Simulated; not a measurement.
# CH₅FSSiZn: a spread of methods and bases, part 2 of 2

Gaussian basis; the settings change from run to run.

## 8. BHLYP/def2-SVP

Set apart from the defaults: D3(BJ) with three-body dispersion.

Input file in.yaml:

```yaml
crystal:
  periodic: [false, false, false]
  atoms:
    - {symbol: C, position_ang: [-1.218948, -0.138008, 0.618241]}
    - {symbol: Si, position_ang: [0.254281, -1.096795, -0.007182]}
    - {symbol: S, position_ang: [2.108336, -0.062240, 0.308272]}
    - {symbol: Zn, position_ang: [1.659774, 1.717495, -0.783140]}
    - {symbol: F, position_ang: [1.296592, 3.184194, -1.662320]}
    - {symbol: H, position_ang: [-1.366815, 0.785368, 0.051432]}
    - {symbol: H, position_ang: [-1.090727, 0.123307, 1.670595]}
    - {symbol: H, position_ang: [-2.128044, -0.737695, 0.518334]}
    - {symbol: H, position_ang: [0.074085, -1.403871, -1.451624]}
    - {symbol: H, position_ang: [0.411475, -2.371756, 0.737393]}
basis:
  gaussian: {orbitals: def2-SVP}
hamiltonian: {xc: {name: BHLYP}, dispersion: d3bjatm}
output: {forces: true}
```

On the command line:

```bash
$ dft run in.yaml --threads 4 --pin off --events-out ev --progress --plain --max-ram 10444MiB
```

Output:

```text
Functional definition: BHLYP
  name "BHLYP"
  cite "Becke, J. Chem. Phys. 98, 1372 (1993) doi:10.1063/1.464304"
  cite "Becke, Phys. Rev. A 38, 3098 (1988) doi:10.1103/PhysRevA.38.3098"
  cite "Lee, Yang & Parr, Phys. Rev. B 37, 785 (1988) doi:10.1103/PhysRevB.37.785"
  parameter a = 0.5
  exchange = (1 - a)*b88_x + a*exact_x
  correlation = lyp_c
1156 factors; integrals over basis functions are off by at most 1.4e-3 eV
mean field evaluation 1: about -70946.6634 eV, gradient 5.2e1 eV
mean field evaluation 2: about -70945.4127 eV, gradient 6.3e1 eV
mean field evaluation 4: about -70952.0204 eV, gradient 1.6e0 eV
mean field evaluation 8: about -70952.3161 eV, gradient 9.8e-2 eV
mean field evaluation 16: about -70952.3162 eV, gradient 1.7e-4 eV
mean field -70952.31615253 eV, -2607.4495253984 hartree, gradient 1.8e-5 eV, S^2 0.000000; 0 other end points of the search recorded, 0 dependent functions left out
the calculation of the forces begins
reference -70952.31635257 eV, -2607.4495327496 hartree; 40, 40 occupied and 80, 80 virtual orbitals, 1156 factors
Total energy: -70952.72820403 eV, -2607.4646680114 hartree
Atom 0 at    -1.218948    -0.138008     0.618241 Å, force    -0.012231     0.020747    -0.011334 eV/Å
Atom 1 at     0.254281    -1.096795    -0.007182 Å, force     0.089442    -0.320677    -0.021039 eV/Å
Atom 2 at     2.108336    -0.062240     0.308272 Å, force     0.109845    -0.251576     0.209356 eV/Å
Atom 3 at     1.659774     1.717495    -0.783140 Å, force    -0.117685     0.557372    -0.331761 eV/Å
Atom 4 at     1.296592     3.184194    -1.662320 Å, force     0.044920    -0.185167     0.115644 eV/Å
Atom 5 at    -1.366815     0.785368     0.051432 Å, force    -0.009271     0.040611    -0.019123 eV/Å
Atom 6 at    -1.090727     0.123307     1.670595 Å, force     0.006564     0.011352     0.034773 eV/Å
Atom 7 at    -2.128044    -0.737695     0.518334 Å, force    -0.032144    -0.004408     0.002971 eV/Å
Atom 8 at     0.074085    -1.403871    -1.451624 Å, force    -0.013890     0.040348     0.090928 eV/Å
Atom 9 at     0.411475    -2.371756     0.737393 Å, force    -0.065551     0.091398    -0.070414 eV/Å
Dipole moment:    -0.216629    -0.252421     0.173709 e Å
```

It took 2.2 s on 4 threads of Intel Xeon Platinum 8175M at 2.50GHz, shared host; peak memory 0.3 GiB.

Largest force 0.659 eV/Å, dipole 1.80 D.

## 9. wB97X-V/aug-cc-pVDZ

This run has charge +1, multiplicity 2, relativity set to none.

in.yaml, as its differences from that of step 8:

```diff
@@ -14,4 +14,6 @@
 basis:
-  gaussian: {orbitals: def2-SVP}
-hamiltonian: {xc: {name: BHLYP}, dispersion: d3bjatm}
+  gaussian: {orbitals: aug-cc-pVDZ}
+total_charge: 1
+magnetization: {spin_polarized: true, initial_magnetization: 1}
+hamiltonian: {xc: {name: wB97X-V}, pseudopotentials: {relativity: none}}
 output: {forces: true}
```

The command is unchanged.

Output:

```text
Functional definition: wB97X-V
  name "wB97X-V"
  cite "Mardirossian & Head-Gordon, Phys. Chem. Chem. Phys. 16, 9904 (2014) doi:10.1039/C3CP54374A"
  cite "Becke, J. Chem. Phys. 107, 8554 (1997) doi:10.1063/1.475007"
  cite "Vydrov & Van Voorhis, J. Chem. Phys. 133, 244103 (2010) doi:10.1063/1.3521275"
  parameter omega = 0.3/bohr
  parameter cx = 0.167
  parameter cx1 = 0.603
  parameter cx2 = 1.194
  parameter css0 = 0.556
  parameter css1 = -0.257
  parameter cos0 = 1.219
  parameter cos1 = -1.850
  parameter b = 6.0
  parameter c = 0.01
  exchange = spin_sum(e_x_unif_sr(omega)*poly(b97_u_x, 1 - cx, cx1, cx2)) + cx*exact_x_sr(omega) + exact_x_lr(omega)
  correlation = spin_sum(e_c_pw_same_spin*poly(b97_u_same, css0, css1))
      + integral(e_c_pw_opposite_spin*poly(b97_u_opposite, cos0, cos1)) + vv10(b, c)
2044 factors; integrals over basis functions are off by at most 1.1e-3 eV
650 factors; integrals over basis functions are off by at most 3.9e-5 eV
mean field evaluation 1: about -70942.4082 eV, gradient 5.7e1 eV
mean field evaluation 2: about -70907.2628 eV, gradient 1.1e2 eV
mean field evaluation 4: about -70954.3554 eV, gradient 7.2e0 eV
mean field evaluation 8: about -70954.5508 eV, gradient 9.5e-1 eV
mean field evaluation 16: about -70954.5805 eV, gradient 3.3e-2 eV
mean field evaluation 32: about -70954.5806 eV, gradient 6.1e-5 eV
mean field -70954.58058917 eV, -2607.5327419100 hartree, gradient 6.1e-5 eV, S^2 0.754758; 2 other end points of the search recorded, 0 dependent functions left out
the calculation of the forces begins
reference -70954.58058573 eV, -2607.5327417836 hartree; 40, 39 occupied and 164, 165 virtual orbitals, 2044 factors
Total energy: -70954.58058573 eV, -2607.5327417836 hartree
Atom 0 at    -1.218948    -0.138008     0.618241 Å, force     0.359825     0.711244     0.141910 eV/Å
Atom 1 at     0.254281    -1.096795    -0.007182 Å, force    -1.901132    -1.876591     0.108604 eV/Å
Atom 2 at     2.108336    -0.062240     0.308272 Å, force     1.162148    -0.293428     0.599798 eV/Å
Atom 3 at     1.659774     1.717495    -0.783140 Å, force    -0.255703     1.870652    -1.056671 eV/Å
Atom 4 at     1.296592     3.184194    -1.662320 Å, force     0.123545    -0.716662     0.415355 eV/Å
Atom 5 at    -1.366815     0.785368     0.051432 Å, force    -0.134365     0.244367    -0.127856 eV/Å
Atom 6 at    -1.090727     0.123307     1.670595 Å, force    -0.048495     0.047484     0.276016 eV/Å
Atom 7 at    -2.128044    -0.737695     0.518334 Å, force    -0.026639    -0.321839    -0.118264 eV/Å
Atom 8 at     0.074085    -1.403871    -1.451624 Å, force     0.451582     0.286575    -0.294930 eV/Å
Atom 9 at     0.411475    -2.371756     0.737393 Å, force     0.269233     0.048199     0.056039 eV/Å
Dipole moment:    -0.063638    -0.963623     0.539144 e Å
```

Run time: 36 s. Hardware: 4 threads of Intel Xeon Platinum 8175M at 2.50GHz, shared host; peak memory 1.6 GiB.

Largest force 2.674 eV/Å, ⟨S²⟩ 0.755.

## 10. The runs in one table

```
                 level  charge  multiplicity               geometry  functions  energy (eV)   time
B2GP-PLYP/ANO-RCC-VTZP       0             3  relaxed, point charge        257   -71451.013   81 s
          B3LYP/6-31G*       0             1                relaxed        114   -70963.489  3.8 s
   PBE-QIDH/def2-TZVPD       0             1                relaxed        262   -70945.533    9 s
    PBE0-DH/cc-pVTZ-DK       0             1                relaxed        266   -71452.031   22 s
     B3LYP/aug-cc-pVTZ      -1             2   shaken, point charge        400   -70978.657  100 s
          wB97/pcseg-2       1             2                relaxed        254   -70968.359   20 s
        BHLYP/def2-SVP       0             1                relaxed        120   -70952.728  2.2 s
   wB97X-V/aug-cc-pVDZ       1             2                relaxed        204   -70954.581   36 s
```

## 11. Results

What follows sums up all 2 parts.

| quantity | value |
| --- | --- |
| runs | 8 |
| quickest | BHLYP/def2-SVP, 2.2 s |
| slowest | B3LYP/aug-cc-pVTZ, 100 s |
| spread of total energies, same state and geometry | 506.5 eV |
| dipole, same state and geometry | 1.80 to 1.92 D |

What this shows: Run time spans a factor of 44, from BHLYP/def2-SVP to B3LYP/aug-cc-pVTZ. The jobs differ in tasks and options as well as level. Total energies at one charge and spin differ by 506 eV between levels, so only differences within one level mean anything. Some of these runs are scalar-relativistic and others not, which shifts the totals of all-electron atoms past neon by several eV an atom and more; core potentials, where a basis has them, take the core out of the total altogether. At the PBE0-D4/def2-TZVP geometry and in the same state, the sound runs without point charges leave forces up to 0.78 eV/Å (B3LYP/6-31G*). At that geometry and state the dipole changes by 7 % between the lowest and highest value.
